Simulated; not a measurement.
# TiO2 (Anatase): field gradients as cell or settings change, part 2 of 4

Aim: follow the field gradients at the nuclei of TiO2 (Anatase) through further changes. The cell is a COD entry. Its positions were relaxed in an earlier run. Planned: z stretched by -3 %, ions relaxed; z stretched by -2 %, ions relaxed; z stretched by -1 %, ions relaxed; z stretched by +1 %, ions relaxed.

DFT, PBE, plane-wave PAW, default files, scalar-relativistic, frozen cores. Earlier steps stand in the parts before.

**3. Z stretched by -2 %, ions relaxed**

File input.yaml:

```yaml
crystal:
  lattice:
    - [-1.8921, 1.8921, 4.662154]
    - [1.8921, -1.8921, 4.662154]
    - [1.8921, 1.8921, -4.662154]
  atoms:
    - { symbol: Ti, position: [0.0, 0.0, 0.0] }
    - { symbol: Ti, position: [0.75, 0.25, 0.5] }
    - { symbol: O, position: [0.2087869428, 0.2087869428, 0.0] }
    - { symbol: O, position: [0.9587869428, 0.4587869428, 0.5] }
    - { symbol: O, position: [0.5412130572, 0.0412130572, 0.5] }
    - { symbol: O, position: [0.7912130572, 0.7912130572, 0.0] }
kpoints:
  mp_grid: { grid: [11, 11, 11] }
scf:
  occupations: { method: fermi_dirac, width: 0.02 }
hamiltonian:
  xc: pbe
  pseudopotentials: { kind: paw, frozen_core: stored }
output:
  forces: true
  stress: true
  populations: true
  efg: { quadrupole_moments_barn: { Ti: 0.247, O: -0.02558 } }
relax:
  f_tol: 0.02
  max_steps: 60
```

The run is started by

```console
$ dft run input.yaml --threads 1 --pin off --max-ram 3072MiB --backend cpu --events-out ev --progress --plain --runs-dir out
```

Output:

```text
Warning: output.stress: scf.convergence.dr2_threshold = 1e-7 eV (the SCF's general default) is looser than the 6e-10 eV advised for a printed stress (1e-10 eV for each atom of the cell: 6). What an SCF threshold leaves in a stress goes as its square root, and in the free energy as the threshold itself, and one threshold admits the most on a small cell: of the crystals measured, under no hybrid functional and no lock of the moments, on runs that ended without the residual-converged pass, on stresses that held no estimate of that error, the worst erred by over 100 MPa in a component at 1e-7 eV an atom and by under 5 at 1e-10. Every solve of this run answers to scf.convergence.dr2_threshold, and the tensor of one is reported: a single SCF on the reported geometry and on this run's grids (its basis.xc_grid and basis.ecutrho_ratio typed), with scf.convergence.dr2_threshold at 6e-10 eV or tighter, prints it and tightens no other solve. Else set scf.convergence.dr2_threshold to 6e-10 eV or tighter. The threshold is an SCF's pass mark: one that does not reach it within its budget of iterations ends unconverged, or closes short of it on a stop that the run arms, and scf.convergence.dr2_threshold's page says what that costs each kind of run
Warning: RAYON_NUM_THREADS=1 ignored (pool sized by the plan → 1); use --threads N
basis.fft_grid_basis auto: the FFT boxes are laid along the combinations [[1, 0, 1], [0, 1, 1], [0, 0, 1]] of the cell's own vectors, 3.784, 3.784 and 5.375 Å long. The dense box has 27×27×36 points. Along the cell's own vectors, as sized, it would have 36×36×36, 1.78 times as many. Of the 16 symmetry operations that the crystal satisfies within crystal.symmetry.tolerance (time reversal apart; of a slab, those that keep its plane) the dense box along the cell's own vectors carries 16, and the one as laid loses 14 of those. basis.fft_grid_basis: typed keeps the cell's own vectors: state it where this run's energies or levels are differenced outside the engine with another run's, or held beside a run that keeps those vectors.
Engine: dft, x86_64-unknown-linux-gnu
Pseudopotentials: kind: paw
Pseudopotential: Ti, paw, valence charge 12, recommended cutoff 420 eV (normal), Ti.paw
Pseudopotential: O, paw, valence charge 6, recommended cutoff 420 eV (normal), O.paw
Functional definition: PBE
  parameter kappa = 0.804
  parameter beta = 0.06672455060314922
  exchange = pbe_x(kappa = kappa, mu = beta*pi^2/3)
  correlation = pbe_c(beta = beta)
Crystal: 6 atoms, lattice volume = 66.763 Å³
Basis set: ecut = 420 eV, 1291 PW (Γ), FFT grids on a1+a3, a2+a3, a3, exchange–correlation on 54×54×72 points (8 copies of the dense FFT grid, shifted against one another)
Bands: 30, of which v1, the nominal top of the filled ones, is band 24 counted from 1 (23 counted from 0)
Symmetry: 16 space group operations
Space group: I41/amd (ITA 141), of the structure as read, at distance tolerance 4.1e-5 Å
k-points: 126 of 1331
Non-local potential: Ti, projectors of the file, l = 0: 3, l = 1: 2, l = 2: 3, l = 3: 1
Non-local potential: O, projectors of the file, l = 0: 2, l = 1: 2, l = 2: 1
PAW form: soft (Blöchl's): semilocal exchange-correlation on the pseudo side does not see the compensation charge
PAW one-centre angular grid: Ti, 590 points (default); XC on 64 Gauss nodes
PAW one-centre angular grid: O, 110 points (default); XC on 64 Gauss nodes
Initial density: superposition of atomic densities (neutral atoms: chi_scale 0, normalization atom), corrected by the library's trained network
Initial wavefunctions: pseudopotential atomic-orbital guess
Functional: x = pbe(κ = 0.804, μ = 0.2195149727645171), c = pbe(β = 0.06672455060314922)
SCF iter   1: F=—  HF=-7277.392173 eV  |F-HF|=—  |Δ(HF+E_count)|=         —  Δρ=3.64e-3  dr2=4.16e-3  ethr=1.77e-3  ⟨swp⟩=5.6  Hψ=15797  notcnv=0
preconditioner: auto → none  [insulator: Δε(μ)=2.149 eV  Ē_g=9.792 eV  σ=0.020 eV  W_gap=1.00  n_scr=14 (ndim 8)  ℏωp=25.7 eV  f_vac=0.096  D(μ)=0.00/eV (n_scr^D=0)  ε∞_Penn≈7.9]
SCF iter   2: F=—  HF=-7277.393970 eV  |F-HF|=—  |Δ(HF+E_count)|=   1.80e-3  Δρ=3.16e-3  dr2=5.35e-3  ethr=8.66e-6  ⟨swp⟩=2.8  Hψ=8048  notcnv=0  defer=202
SCF iter   3: F=—  HF=-7277.393379 eV  |F-HF|=—  |Δ(HF+E_count)|=   5.90e-4  Δρ=1.37e-3  dr2=7.50e-4  ethr=8.66e-6  ⟨swp⟩=2.0  Hψ=6099  notcnv=0  defer=202
SCF iter   4: F=—  HF=-7277.393559 eV  |F-HF|=—  |Δ(HF+E_count)|=   1.80e-4  Δρ=3.92e-4  dr2=4.92e-5  ethr=1.56e-6  ⟨swp⟩=2.0  Hψ=4578  notcnv=0  defer=202
iter 5 did not close the SCF: its close was put off for the readings that it lacked (scf_convergence_deferred on its scf_iter line)
SCF iter   5: F=-7277.393592 eV  HF=-7277.393591 eV  |F-HF|=7.12e-7  |Δ(HF+E_count)|=   3.20e-5  Δρ=5.33e-5  dr2=6.99e-7  ethr=1.03e-7  ⟨swp⟩=2.0  Hψ=4972  notcnv=0  defer=202
SCF iter   6: F=-7277.393592 eV  HF=-7277.393592 eV  |F-HF|=6.56e-9  |Δ(HF+E_count)|=   1.12e-6  Δρ=5.90e-6  dr2=8.58e-9  ethr=1.46e-9  ⟨swp⟩=2.0  Hψ=12733  notcnv=0
SCF 1 converged in 6 iterations: F = -7277.393592 eV  dr2 = 8.58e-9
relax step   1: F+E_penalty+E_count = -7277.39359235 eV  Δ(F+E_penalty+E_count) = +0.000e0 eV  max|allowed force component| = 4.177e-1 eV/Å  Δτ_max = 0.0000 Å  (6 SCF iters, dr2 threshold 1.00e-5 eV, accepted)
Initial density: handed on by an earlier stage of this run
Initial wavefunctions: those handed on with the density
iter 1 solved again at ethr=2.33e-6 eV; its pass at ethr=3.10e-3 eV (dr2=1.12e-3 eV) is discarded
SCF iter   1: F=—  HF=-7277.408173 eV  |F-HF|=—  |Δ(HF+E_count)|=         —  Δρ=1.43e-3  dr2=1.17e-3  ethr=2.33e-6  ⟨swp⟩=2.0  Hψ=11512  notcnv=0  defer=201
preconditioner: auto → none  [insulator: Δε(μ)=2.079 eV  Ē_g=9.747 eV  σ=0.020 eV  W_gap=1.00  n_scr=14 (ndim 8)  ℏωp=25.7 eV  f_vac=0.095  D(μ)=0.00/eV (n_scr^D=0)  ε∞_Penn≈8.0]
SCF iter   2: F=—  HF=-7277.407897 eV  |F-HF|=—  |Δ(HF+E_count)|=   2.76e-4  Δρ=5.53e-4  dr2=1.23e-4  ethr=2.33e-6  ⟨swp⟩=2.0  Hψ=5599  notcnv=0  defer=201
SCF iter   3: F=—  HF=-7277.407915 eV  |F-HF|=—  |Δ(HF+E_count)|=   1.88e-5  Δρ=5.20e-4  dr2=1.74e-4  ethr=2.56e-7  ⟨swp⟩=2.0  Hψ=5595  notcnv=0  defer=201
SCF iter   4: F=—  HF=-7277.407885 eV  |F-HF|=—  |Δ(HF+E_count)|=   3.07e-5  Δρ=1.60e-4  dr2=8.00e-6  ethr=2.27e-8  ⟨swp⟩=3.0  Hψ=14657  notcnv=0
SCF iter   5: F=-7277.407885 eV  HF=-7277.407885 eV  |F-HF|=1.28e-7  |Δ(HF+E_count)|=   4.06e-7  Δρ=3.41e-5  dr2=2.13e-7  ethr=1.67e-8  ⟨swp⟩=4.0  Hψ=11616  notcnv=0
SCF 2 converged in 5 iterations: F = -7277.407885 eV  dr2 = 2.13e-7
relax step   2: F+E_penalty+E_count = -7277.40788514 eV  Δ(F+E_penalty+E_count) = -1.429e-2 eV  max|allowed force component| = 2.227e-1 eV/Å  Δτ_max = 0.0112 Å  (5 SCF iters, dr2 threshold 1.09e-5 eV, accepted)
SCF iter   1: F=—  HF=-7277.414268 eV  |F-HF|=—  |Δ(HF+E_count)|=         —  Δρ=1.66e-3  dr2=1.54e-3  ethr=3.27e-5  ⟨swp⟩=2.6  Hψ=8347  notcnv=0  defer=202
preconditioner: auto → none  [insulator: Δε(μ)=2.030 eV  Ē_g=9.722 eV  σ=0.020 eV  W_gap=1.00  n_scr=14 (ndim 8)  ℏωp=25.7 eV  f_vac=0.093  D(μ)=0.00/eV (n_scr^D=0)  ε∞_Penn≈8.0]
SCF iter   2: F=—  HF=-7277.413905 eV  |F-HF|=—  |Δ(HF+E_count)|=   3.62e-4  Δρ=6.76e-4  dr2=1.96e-4  ethr=3.20e-6  ⟨swp⟩=2.1  Hψ=6134  notcnv=0  defer=202
SCF iter   3: F=—  HF=-7277.413955 eV  |F-HF|=—  |Δ(HF+E_count)|=   5.00e-5  Δρ=7.71e-4  dr2=3.90e-4  ethr=4.08e-7  ⟨swp⟩=2.0  Hψ=5594  notcnv=0  defer=202
SCF iter   4: F=—  HF=-7277.413885 eV  |F-HF|=—  |Δ(HF+E_count)|=   7.09e-5  Δρ=1.82e-4  dr2=8.67e-6  ethr=4.08e-7  ⟨swp⟩=2.0  Hψ=5589  notcnv=0  defer=202
SCF iter   5: F=-7277.413886 eV  HF=-7277.413886 eV  |F-HF|=1.71e-7  |Δ(HF+E_count)|=   1.43e-6  Δρ=3.53e-5  dr2=2.17e-7  ethr=6.46e-9  ⟨swp⟩=4.0  Hψ=12343  notcnv=0
SCF 3 converged in 5 iterations: F = -7277.413886 eV  dr2 = 2.17e-7
relax step   3: F+E_penalty+E_count = -7277.41388618 eV  Δ(F+E_penalty+E_count) = -6.001e-3 eV  max|allowed force component| = 1.047e-2 eV/Å  Δτ_max = 0.0130 Å  (5 SCF iters, dr2 threshold 3.10e-6 eV, accepted)
iter 1 solved again at ethr=3.79e-10 eV; its pass at ethr=3.10e-3 eV (dr2=1.82e-7 eV) is discarded
SCF iter   1: F=—  HF=-7277.413756 eV  |F-HF|=—  |Δ(HF+E_count)|=         —  Δρ=3.23e-5  dr2=1.79e-7  ethr=3.79e-10  ⟨swp⟩=1.0  Hψ=10584  notcnv=0  defer=202
preconditioner: auto → none  [insulator: Δε(μ)=2.037 eV  Ē_g=9.722 eV  σ=0.020 eV  W_gap=1.00  n_scr=14 (ndim 8)  ℏωp=25.7 eV  f_vac=0.093  D(μ)=0.00/eV (n_scr^D=0)  ε∞_Penn≈8.0]
SCF iter   2: F=—  HF=-7277.413886 eV  |F-HF|=—  |Δ(HF+E_count)|=   1.30e-4  Δρ=1.96e-5  dr2=6.90e-8  ethr=2.08e-10  ⟨swp⟩=3.0  Hψ=15092  notcnv=0
SCF iter   3: F=—  HF=-7277.413886 eV  |F-HF|=—  |Δ(HF+E_count)|=   1.02e-7  Δρ=1.69e-5  dr2=1.89e-7  ethr=1.44e-10  ⟨swp⟩=2.0  Hψ=5908  notcnv=0  defer=202  recentre
SCF iter   4: F=-7277.413886 eV  HF=-7277.413886 eV  |F-HF|=1.51e-8  |Δ(HF+E_count)|=   3.18e-8  Δρ=5.28e-6  dr2=1.67e-8  ethr=1.44e-10  ⟨swp⟩=2.7  Hψ=13069  notcnv=0
SCF 4 converged in 4 iterations: F = -7277.413886 eV  dr2 = 1.67e-8
relax step   4: F+E_penalty+E_count = -7277.41388619 eV  Δ(F+E_penalty+E_count) = -1.296e-8 eV  max|allowed force component| = 1.073e-2 eV/Å  Δτ_max = 0.0000 Å  (4 SCF iters, accepted)
NSCF: frozen V_eff on 126 k-points
the band table was solved once a step of the walk had ended and its energy, with any forces and stress, was formed, with the checks that follow a solve (17154 applications of the Hamiltonian). They found nothing against the state; the energy, forces and stress were not computed again (output.eigenvalues in the input reference)
SCF converged after 4 iterations
Free energy (F): -7277.413886 eV
Harris-Foulkes:  -7277.413886 eV  (|F-HF|=1.51e-8)
Internal energy: -7277.413886 eV  (E = F + TS)
E sigma→0 (E₀):  -7277.413886 eV
Fermi energy:    8.681660 eV
--- Per-component energies (eV) ---
  E_band       = -443.258779
  E_kinetic    = 1250.451553
  E_local      = -3521.425892  (includes V_loc(G=0)·N_el)
  E_nonlocal   = 196.665131
  E_hartree    = 1366.307866
  E_xc         = -493.446638
  E_vxc        = -624.975084  (∫ρ·V_xc dr)
  E_paw        = -2722.620910  (= ΣΔE_a)
  E_vpaw       = -476.598984  (= ΣTr[D̂ρ^β])
  E_aug_tail   = 0.010139  (compensation charges beyond the density's cutoff)
  E_ewald      = -3353.355136
  E_smearing   = -0.000000  (= −TS)
  E_closure    = -0.000000  (closes the sum)
  Σ components = -7277.413886   (vs F -7277.413886, Δ=0.00e0)
--- Forces (eV/Å), atoms counted from 1 ---
  atom   1  Ti     0.00000000     0.00000000     0.00000000
  atom   2  Ti    -0.00000000    -0.00000000     0.00000000
  atom   3  O      0.00000000     0.00000000     0.01072903
  atom   4  O      0.00000000    -0.00000000     0.01072903
  atom   5  O      0.00000000     0.00000000    -0.01072903
  atom   6  O      0.00000000    -0.00000000    -0.01072903
  max |Σ_I F_I| component: 6.94e-18 eV/Å
--- Stress (GPa, compression-positive) ---
        7.915378       0.000000       0.000000
        0.000000       7.915378       0.000000
       -0.000000       0.000000       8.994434
  P = ⅓ Tr σ = 8.2751 GPa (82.751 kbar)
--- PAW observables at the nuclei: V_zz in 10²¹ V/m², potentials from the cell's mean, atoms counted from 1 ---
  atom   1  Ti V_zz =    +0.910441   η = 0.0000   by run symmetry: allowed   C_q = +5.4375 MHz
            electrostatic potential = -2526.177513 V   contact ρ = none
  atom   2  Ti V_zz =    +0.910441   η = 0.0000   by run symmetry: allowed   C_q = +5.4375 MHz
            electrostatic potential = -2526.177513 V   contact ρ = none
  atom   3  O  V_zz =    +1.895780   η = 0.5590   by run symmetry: allowed   C_q = -1.1726 MHz
            electrostatic potential = -623.661672 V   contact ρ = none
  atom   4  O  V_zz =    +1.895780   η = 0.5590   by run symmetry: allowed   C_q = -1.1726 MHz
            electrostatic potential = -623.661672 V   contact ρ = none
  atom   5  O  V_zz =    +1.895780   η = 0.5590   by run symmetry: allowed   C_q = -1.1726 MHz
            electrostatic potential = -623.661672 V   contact ρ = none
  atom   6  O  V_zz =    +1.895780   η = 0.5590   by run symmetry: allowed   C_q = -1.1726 MHz
            electrostatic potential = -623.661672 V   contact ρ = none
--- Band table (eV; the first three rows and the last of 126) ---
  k-point 0: bands = ["-48.7002", "-48.6295", "-25.2033", "-24.9534", "-24.9534", "-24.8705", "-24.8705", "-24.7752", "-10.1169", "-9.1377", "-8.9008", "-8.6340", "3.6938", "3.8343", "3.8343", "4.1556", "5.4657", "5.4657", "5.5526", "6.8752", "6.8899", "6.8899", "7.0846", "7.0846", "9.6885", "10.5072", "11.4945", "11.4945", "11.5777", "11.5777"]
  k-point 1: bands = ["-48.6984", "-48.6306", "-25.2029", "-24.9705", "-24.9585", "-24.8795", "-24.8698", "-24.7711", "-10.0341", "-9.0847", "-8.8658", "-8.6069", "3.6481", "3.6630", "3.7310", "4.1580", "5.2998", "5.5337", "5.6394", "6.6616", "6.6856", "6.6977", "6.8718", "7.2047", "10.0651", "10.5626", "11.1565", "11.3888", "11.4345", "11.5665"]
  k-point 2: bands = ["-48.6934", "-48.6339", "-25.2018", "-25.0124", "-24.9716", "-24.9039", "-24.8665", "-24.7656", "-9.8025", "-8.9449", "-8.7688", "-8.5346", "3.2729", "3.4840", "3.5707", "4.2111", "4.9307", "5.4039", "5.6735", "5.8565", "6.1523", "6.4932", "6.9737", "7.2893", "10.6269", "10.7857", "10.7867", "11.2352", "11.3642", "11.7187"]
  k-point 125: bands = ["-48.6655", "-48.6641", "-25.0254", "-24.9990", "-24.9797", "-24.9572", "-24.8432", "-24.8417", "-9.4866", "-9.4391", "-8.9227", "-8.8917", "3.6760", "3.9405", "3.9450", "4.0092", "5.3864", "5.4868", "6.1589", "6.2802", "6.2825", "6.4842", "7.2872", "7.3224", "10.1366", "10.2635", "11.3283", "11.3838", "11.4016", "11.7281"]
--- Relaxed structure (4 steps of the walk, 4 accepted, 0 SCFs on fresh bases) ---
  F+E_penalty+E_count = -7277.41388619 eV   max|allowed force component| = 1.073e-2 eV/Å
  atoms:
    - { symbol: Ti, position: [3.1013518309311667e-35, 5.8316017333748436e-36, 3.684512004268651e-35] }
    - { symbol: Ti, position: [0.75, 0.25000000000000006, 0.5] }
    - { symbol: O, position: [0.21137827909436005, 0.21137827909436005, 1.457900433343711e-35] }
    - { symbol: O, position: [0.9613782790943601, 0.46137827909435997, 0.5000000000000001] }
    - { symbol: O, position: [0.5386217209056401, 0.03862172090564, 0.5000000000000001] }
    - { symbol: O, position: [0.78862172090564, 0.78862172090564, -3.9495848103311444e-35] }
--- Löwdin populations: 6 sites ---
  site symbol       q [e]
     0     Ti     10.6561
     1     Ti     10.6561
     2      O      6.6327
     3      O      6.6327
     4      O      6.6327
     5      O      6.6327
  spilling = 0.003271 (of n_electrons = 48.000000)
```

Wall time 96 s (1 thread of Intel Xeon at 2.50GHz (Skylake/Cascade Lake), shared host); peak memory 0.54 GiB.

Relaxation path:

```tsv
step	energy change (eV)	largest force component (eV/Å)
1	0.0000	0.418
2	-0.0143	0.223
3	-0.0203	0.010
4	-0.0203	0.011
```

Largest displacement: 0.024 Å (atom 3 and its like, O); mean 0.016 Å.

At the end: gap on the mesh 2.04 eV, largest force 0.011 eV/Å, pressure 8.3 GPa.

Against step 2 (V_zz in 10²¹ V/m²):

```tsv
site	atoms	V_zz, step 2	V_zz, step 3	η, step 2	η, step 3
Ti	1, 2	0.82	0.91	0.00	0.00
O	3, 4, 5, …	1.89	1.90	0.61	0.56
```

The sizes of the gradients above 0.15 moved by 10 % at Ti (0.82 to 0.91). With rigid cores the core electrons don't respond to the crystal's field.

(Part 2 of 4 ends here.)
